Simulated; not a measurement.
# C7H5BrO2: one molecule under many settings

Aim: run C7H5BrO2 under a spread of inputs, and see what each costs and gives.

Method: the settings change from run to run; program: unnamed code, Gaussian basis.

1 further run of the same task is left out (it didn't finish).

## Step 1: The relaxed structure

An earlier PBE0-D4 in a triple-zeta def2 set relaxation fixed the geometry.

SMILES `O=C(O)c1cccc(Br)c1`, 15 atoms, charge 0, spin multiplicity 1.

Atoms are counted from 1 here; the program's logs count them from 0.

Bond lengths: O1–C2 1.203 Å, C2–O3 1.344 Å, C2–C4 1.482 Å, O3–H11 0.967 Å, C4–C5 1.391 Å, C4–C10 1.391 Å, C5–C6 1.385 Å, C5–H12 1.082 Å, C6–C7 1.386 Å, C6–H13 1.083 Å, C7–C8 1.387 Å, C7–H14 1.083 Å, C8–Br9 1.886 Å, C8–C10 1.381 Å, C10–H15 1.082 Å. Angles: O1–C2–O3 122.4°, O1–C2–C4 124.6°, O3–C2–C4 112.9°, C2–O3–H11 106.2°, C2–C4–C5 122.2°, C2–C4–C10 117.3°, C5–C4–C10 120.5°, C4–C5–C6 119.6°, C4–C5–H12 119.8°, C6–C5–H12 120.7°, C5–C6–C7 120.5°, C5–C6–H13 120.1°, C7–C6–H13 119.4°, C6–C7–C8 119.3°, C6–C7–H14 120.7°, C8–C7–H14 120.0°, C7–C8–Br9 119.4°, C7–C8–C10 121.1° and more.

## Step 2: r2SCAN/def2-TZVPD

Set apart from the defaults: charge +1, multiplicity 2, D4 dispersion.

File in.yaml:

```yaml
crystal:
  periodic: [false, false, false]
  atoms:
    - {symbol: O, position_ang: [2.256600, -1.729982, 0.828373]}
    - {symbol: C, position_ang: [1.650028, -1.308806, -0.120916]}
    - {symbol: O, position_ang: [1.969314, -1.637280, -1.383913]}
    - {symbol: C, position_ang: [0.490405, -0.389165, -0.038961]}
    - {symbol: C, position_ang: [-0.174852, 0.067503, -1.171449]}
    - {symbol: C, position_ang: [-1.252299, 0.926003, -1.031182]}
    - {symbol: C, position_ang: [-1.669748, 1.331038, 0.227292]}
    - {symbol: C, position_ang: [-0.995802, 0.866613, 1.347302]}
    - {symbol: Br, position_ang: [-1.561274, 1.415785, 3.060830]}
    - {symbol: C, position_ang: [0.080890, 0.010153, 1.228904]}
    - {symbol: H, position_ang: [2.728725, -2.232869, -1.324359]}
    - {symbol: H, position_ang: [0.153534, -0.250475, -2.151814]}
    - {symbol: H, position_ang: [-1.776567, 1.286874, -1.908031]}
    - {symbol: H, position_ang: [-2.511713, 2.001920, 0.341270]}
    - {symbol: H, position_ang: [0.612759, -0.357314, 2.096667]}
basis:
  gaussian: {orbitals: def2-TZVPD}
total_charge: 1
magnetization: {spin_polarized: true, initial_magnetization: 1}
hamiltonian: {xc: {name: r2SCAN}, dispersion: d4}
```

The run is started by

```console
dft run in.yaml --threads 5 --pin off --events-out ev --progress --plain --max-ram 66560MiB --backend cuda --devices 0, --max-vram 37GiB
```

What it wrote:

```text
Functional definition: r2SCAN
  name "r2SCAN"
  cite "Furness, Kaplan, Ning, Perdew & Sun, J. Phys. Chem. Lett. 11, 8208 (2020) doi:10.1021/acs.jpclett.0c02405"
  cite "Furness, Kaplan, Ning, Perdew & Sun, J. Phys. Chem. Lett. 11, 9248 (2020) doi:10.1021/acs.jpclett.0c03077"
  parent r2scan
  parameter k0 = 0.174
  parameter k1 = 0.065
  parameter a1 = 4.9479
  exchange = r2scan_x(k0 = k0, k1 = k1, a1 = a1)
  correlation = r2scan_c
2261 factors; their error is unknown
mean field evaluation 1: about -81372.2537 eV, gradient 1.2e2 eV
mean field evaluation 2: about -78547.0009 eV, gradient 5.9e2 eV
mean field evaluation 4: about -81409.1267 eV, gradient 9.0e1 eV
mean field evaluation 8: about -81469.9468 eV, gradient 8.8e0 eV
mean field evaluation 16: about -81470.0570 eV, gradient 6.9e0 eV
mean field evaluation 32: about -81470.2745 eV, gradient 1.3e0 eV
mean field -81470.30443069 eV, -2993.9784652722 hartree, gradient 2.4e-5 eV, S^2 0.760761; 8 other end points of the search recorded, 0 dependent functions left out
reference -81470.30445493 eV, -2993.9784661628 hartree; 49, 48 occupied and 392, 393 virtual orbitals, 2261 factors
Total energy: -81470.42875562 eV, -2993.9830341291 hartree
```

It took 35 s on 1 × H100 (card shared with other runs) with 5 threads of AMD EPYC 7R13, shared host; peak host memory 1.2 GiB.

⟨S²⟩ 0.761.

## Step 3: revPBE/cc-pVDZ

This run has unrestricted orbitals, atoms shaken by 0.03 Å, D3(BJ) dispersion.

File in.yaml:

```yaml
crystal:
  periodic: [false, false, false]
  atoms:
    - {symbol: O, position_ang: [2.252422, -1.751789, 0.809383]}
    - {symbol: C, position_ang: [1.644103, -1.303614, -0.113504]}
    - {symbol: O, position_ang: [1.976127, -1.652057, -1.358593]}
    - {symbol: C, position_ang: [0.501750, -0.346877, -0.052674]}
    - {symbol: C, position_ang: [-0.229582, 0.092038, -1.125373]}
    - {symbol: C, position_ang: [-1.284783, 0.928108, -1.003000]}
    - {symbol: C, position_ang: [-1.641224, 1.276213, 0.154277]}
    - {symbol: C, position_ang: [-1.047886, 0.864412, 1.348314]}
    - {symbol: Br, position_ang: [-1.523932, 1.364601, 3.132192]}
    - {symbol: C, position_ang: [0.078577, 0.027755, 1.250461]}
    - {symbol: H, position_ang: [2.678814, -2.267287, -1.371281]}
    - {symbol: H, position_ang: [0.144435, -0.294991, -2.120695]}
    - {symbol: H, position_ang: [-1.763208, 1.276184, -1.947190]}
    - {symbol: H, position_ang: [-2.545971, 2.017686, 0.299733]}
    - {symbol: H, position_ang: [0.618806, -0.445951, 2.077815]}
basis:
  gaussian: {orbitals: cc-pVDZ}
magnetization: {spin_polarized: true, initial_magnetization: 0}
hamiltonian: {xc: {name: revPBE}, dispersion: d3bj}
```

The run is started by

```console
dft run in.yaml --threads 5 --pin off --events-out ev --progress --plain --max-ram 66560MiB --backend cpu
```

What it wrote:

```text
Functional definition: revPBE
  name "revPBE"
  cite "Zhang & Yang, Phys. Rev. Lett. 80, 890 (1998) doi:10.1103/PhysRevLett.80.890"
  cite "Perdew, Burke & Ernzerhof, Phys. Rev. Lett. 77, 3865 (1996) doi:10.1103/PhysRevLett.77.3865"
  parameter kappa = 1.245
  parameter beta = 0.06672455060314922
  exchange = pbe_x(kappa = kappa, mu = beta*pi^2/3)
  correlation = pbe_c(beta = beta)
2180 factors; their error is unknown
mean field evaluation 1: about -81453.6613 eV, gradient 6.0e1 eV
mean field evaluation 2: about -81417.0057 eV, gradient 1.0e2 eV
mean field evaluation 4: about -81470.1763 eV, gradient 1.6e1 eV
mean field evaluation 8: about -81471.2124 eV, gradient 1.6e-1 eV
mean field evaluation 16: about -81471.1037 eV, gradient 7.5e-4 eV
mean field -81471.10373861 eV, -2994.0078392963 hartree, gradient 4.6e-5 eV, S^2 0.000000; 0 other end points of the search recorded, 0 dependent functions left out
reference -81471.10378278 eV, -2994.0078409195 hartree; 49, 49 occupied and 129, 129 virtual orbitals, 2180 factors
Total energy: -81472.30167839 eV, -2994.0518627714 hartree
```

Run time: 6 s. Hardware: 5 threads of AMD EPYC 7R13, shared host.

⟨S²⟩ 0.000.

## Step 4: HSE06/pcseg-2

Options: atoms shaken by 0.03 Å.

File in.yaml:

```yaml
crystal:
  periodic: [false, false, false]
  atoms:
    - {symbol: O, position_ang: [2.306766, -1.734100, 0.740811]}
    - {symbol: C, position_ang: [1.683717, -1.304115, -0.133915]}
    - {symbol: O, position_ang: [1.980151, -1.645042, -1.384863]}
    - {symbol: C, position_ang: [0.447610, -0.406165, 0.011125]}
    - {symbol: C, position_ang: [-0.150174, 0.007516, -1.193303]}
    - {symbol: C, position_ang: [-1.264293, 0.885997, -1.016505]}
    - {symbol: C, position_ang: [-1.655336, 1.321369, 0.229578]}
    - {symbol: C, position_ang: [-1.031860, 0.835838, 1.343997]}
    - {symbol: Br, position_ang: [-1.607359, 1.474262, 3.009874]}
    - {symbol: C, position_ang: [0.068556, 0.035261, 1.241903]}
    - {symbol: H, position_ang: [2.750024, -2.277187, -1.369866]}
    - {symbol: H, position_ang: [0.180305, -0.273632, -2.136991]}
    - {symbol: H, position_ang: [-1.801336, 1.373384, -1.873214]}
    - {symbol: H, position_ang: [-2.505092, 2.000462, 0.360055]}
    - {symbol: H, position_ang: [0.641953, -0.373688, 2.104272]}
basis:
  gaussian: {orbitals: pcseg-2}
hamiltonian: {xc: {name: HSE06}}
output: {forces: true}
```

The run is started by

```console
dft run in.yaml --threads 5 --pin off --events-out ev --progress --plain --max-ram 66560MiB --backend cuda --devices 0, --max-vram 37GiB
```

What it wrote (excerpt; [...] marks lines left out):

```text
Functional definition: HSE06
  name "HSE06"
  cite "Heyd, Scuseria & Ernzerhof, J. Chem. Phys. 118, 8207 (2003) doi:10.1063/1.1564060"
  cite "Krukau, Vydrov, Izmaylov & Scuseria, J. Chem. Phys. 125, 224106 (2006) doi:10.1063/1.2404663"
  cite "Heyd & Scuseria, J. Chem. Phys. 120, 7274 (2004) doi:10.1063/1.1668634"
  cite "Ernzerhof & Perdew, J. Chem. Phys. 109, 3313 (1998) doi:10.1063/1.476928"
  cite "Perdew, Burke & Ernzerhof, Phys. Rev. Lett. 77, 3865 (1996) doi:10.1103/PhysRevLett.77.3865"
  parent pbe
[...]
  # The whole range is PBE's own exchange, as in plane waves. The composition of these papers is wPBEh.
[...]
2090 factors; their error is unknown
133 factors; integrals over basis functions are off by at most 4.7e-7 eV
[...]
Atom 5 at    -1.264293     0.885997    -1.016505 Å, force     0.633202     0.238698    -1.790452 eV/Å
Atom 6 at    -1.655336     1.321369     0.229578 Å, force    -1.068393     0.104064    -0.306809 eV/Å
Atom 7 at    -1.031860     0.835838     1.343997 Å, force     0.254597     0.605645     0.791625 eV/Å
Atom 8 at    -1.607359     1.474262     3.009874 Å, force    -0.069131    -0.009987     0.455777 eV/Å
Atom 9 at     0.068556     0.035261     1.241903 Å, force     0.727054    -1.271944     1.596792 eV/Å
Atom 10 at     2.750024    -2.277187    -1.369866 Å, force    -1.169527     1.037745     0.249028 eV/Å
Atom 11 at     0.180305    -0.273632    -2.136991 Å, force     0.566083    -0.566749    -1.373741 eV/Å
Atom 12 at    -1.801336     1.373384    -1.873214 Å, force     0.686773    -0.863725     0.635913 eV/Å
Atom 13 at    -2.505092     2.000462     0.360055 Å, force     0.385810    -0.228764    -0.231076 eV/Å
Atom 14 at     0.641953    -0.373688     2.104272 Å, force    -0.620707     0.585335    -0.574986 eV/Å
Dipole moment:    -0.096635     0.054537    -0.540175 e Å
```

Wall time 11 s (1 × H100 (card shared with other runs) with 5 threads of AMD EPYC 7R13, shared host); peak host memory 1 GiB.

Largest force 4.767 eV/Å, dipole 2.65 D.

## Step 5: wB97M-V/def2-mTZVPP

File in.yaml:

```yaml
crystal:
  periodic: [false, false, false]
  atoms:
    - {symbol: O, position_ang: [2.256600, -1.729982, 0.828373]}
    - {symbol: C, position_ang: [1.650028, -1.308806, -0.120916]}
    - {symbol: O, position_ang: [1.969314, -1.637280, -1.383913]}
    - {symbol: C, position_ang: [0.490405, -0.389165, -0.038961]}
    - {symbol: C, position_ang: [-0.174852, 0.067503, -1.171449]}
    - {symbol: C, position_ang: [-1.252299, 0.926003, -1.031182]}
    - {symbol: C, position_ang: [-1.669748, 1.331038, 0.227292]}
    - {symbol: C, position_ang: [-0.995802, 0.866613, 1.347302]}
    - {symbol: Br, position_ang: [-1.561274, 1.415785, 3.060830]}
    - {symbol: C, position_ang: [0.080890, 0.010153, 1.228904]}
    - {symbol: H, position_ang: [2.728725, -2.232869, -1.324359]}
    - {symbol: H, position_ang: [0.153534, -0.250475, -2.151814]}
    - {symbol: H, position_ang: [-1.776567, 1.286874, -1.908031]}
    - {symbol: H, position_ang: [-2.511713, 2.001920, 0.341270]}
    - {symbol: H, position_ang: [0.612759, -0.357314, 2.096667]}
basis:
  gaussian: {orbitals: def2-mTZVPP}
hamiltonian: {xc: {name: wB97M-V}}
output: {forces: true}
```

The run is started by

```console
dft run in.yaml --threads 5 --pin off --events-out ev --progress --plain --max-ram 66560MiB --backend cpu
```

What it wrote (excerpt; [...] marks lines left out):

```text
Functional definition: wB97M-V
  name "wB97M-V"
  cite "Mardirossian & Head-Gordon, J. Chem. Phys. 144, 214110 (2016) doi:10.1063/1.4952647"
  cite "Becke, J. Chem. Phys. 107, 8554 (1997) doi:10.1063/1.475007"
  cite "Vydrov & Van Voorhis, J. Chem. Phys. 133, 244103 (2010) doi:10.1063/1.3521275"
  # Of w^i u^j: cxij and so on, Table III.
[...]
  gx(w, u) = 1 - cx + cx01*u + cx10*w
  gss(w, u) = css00 + css04*u^4 + css10*w + css20*w^2 + css43*w^4*u^3
  gos(w, u) = cos00 + cos10*w + (cos20 + cos21*u)*w^2 + (cos60 + cos61*u)*w^6
[...]
      + integral(e_c_pw_mod_opposite_spin*gos(b97_w_opposite, b97_u_opposite)) + vv10(b, c)
2216 factors; integrals over basis functions are off by at most 1.2e-3 eV
509 factors; integrals over basis functions are off by at most 9.4e-6 eV
[...]
Atom 5 at    -1.252299     0.926003    -1.031182 Å, force    -0.076999     0.055807    -0.080294 eV/Å
Atom 6 at    -1.669748     1.331038     0.227292 Å, force    -0.041262     0.032823     0.026937 eV/Å
Atom 7 at    -0.995802     0.866613     1.347302 Å, force     0.046527    -0.049412    -0.224276 eV/Å
Atom 8 at    -1.561274     1.415785     3.060830 Å, force    -0.093940     0.091219     0.287156 eV/Å
Atom 9 at     0.080890     0.010153     1.228904 Å, force     0.060421    -0.045882     0.037043 eV/Å
Atom 10 at     2.728725    -2.232869    -1.324359 Å, force     0.065527    -0.052668    -0.017731 eV/Å
Atom 11 at     0.153534    -0.250475    -2.151814 Å, force    -0.011609     0.009683     0.011816 eV/Å
Atom 12 at    -1.776567     1.286874    -1.908031 Å, force     0.017178    -0.012312     0.020892 eV/Å
Atom 13 at    -2.511713     2.001920     0.341270 Å, force     0.014485    -0.011006    -0.003288 eV/Å
Atom 14 at     0.612759    -0.357314     2.096667 Å, force    -0.013512     0.011112     0.003269 eV/Å
Dipole moment:    -0.127504     0.065311    -0.584389 e Å
```

It took 22 s on 5 threads of AMD EPYC 7R13, shared host; peak memory 1.3 GiB.

Largest force 0.316 eV/Å, dipole 2.89 D.

[end of part 1 of 2]
